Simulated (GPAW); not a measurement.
Cu3O2:

```
Cu O
1.0
    -2.02298    2.02298    3.67362
     2.02298   -2.02298    3.67362
     2.02298    2.02298   -3.67362
Cu O
3 2
Direct
  0.00000 0.00000 0.00000
  0.75000 0.25000 0.50000
  0.25000 0.75000 0.50000
  0.50000 0.00000 0.50000
  0.00000 0.50000 0.50000
```

The cell comes from a database or a generator and needn't be the stable form of this composition.

```yaml
Program: GPAW 26.7.0
Task: single point
Functional: PBE
Potentials_or_basis: GPAW PAW data sets (gpaw-data 1.2.1)
Cutoff: 800 eV
Basis: pw
k_mesh: 9 × 9 × 9
Occupations: fermi-dirac, width 0.05 eV
Spin: no spin polarisation
```

On this cell: pressure 2.7 GPa; largest force under 0.003 eV/Å; band gap on the k mesh none (metal or under the smearing width).

The same run follows on a disturbed copy (atoms moved at random, drawn with an rms of 0.05 Å):

```
CELL_PARAMETERS angstrom
-2.02298 2.02298 3.67362
2.02298 -2.02298 3.67362
2.02298 2.02298 -3.67362
ATOMIC_POSITIONS crystal
Cu 0.00865 0.01412 0.02382
Cu 0.73048 0.24780 0.48821
Cu 0.26341 0.75718 0.50910
O 0.50493 0.99627 0.50101
O 0.00846 0.50308 0.50020
```

Question: What does the disturbed cell give?

Answer: The energy (extrapolated to zero smearing) moves by +18.3 meV/atom; pressure 3.6 GPa; largest force 1.448 eV/Å; band gap on the k mesh none (metal or under the smearing width).

Forces in eV/Å, atoms in the order of the input:
```
Cu  -0.666 -0.263  0.016
Cu   0.027  0.181  1.436
Cu   0.040 -0.044 -0.738
O    0.035  0.138  0.036
O    0.565 -0.012 -0.751
```

Stress tensor (GPa, compression positive):
```
 1.39 -0.09  0.13
-0.09  2.78  0.15
 0.13  0.15  6.50
```

Caveats: with this Cu data set, volumes or pressures lay over 1.5 % or 2 GPa off other programs in two to four cells of ten; an odd number of electrons without spin polarisation forces a metal; a magnetic or distorted state may lie lower; the run has no spin polarisation; semilocal functionals often make such compounds metallic where correlation or magnetic order opens a gap, which also shifts bond lengths.

Timing: of two timed runs behind this (PBE single point; inputs of 5 atoms), the shorter took 2.6 min of wall time and the longer 15 min, on one thread of AMD EPYC 7B13 (Zen 3) or Intel Xeon at 2.8 GHz (Skylake/Cascade Lake). The hosts were shared with other jobs, which can slow a run.
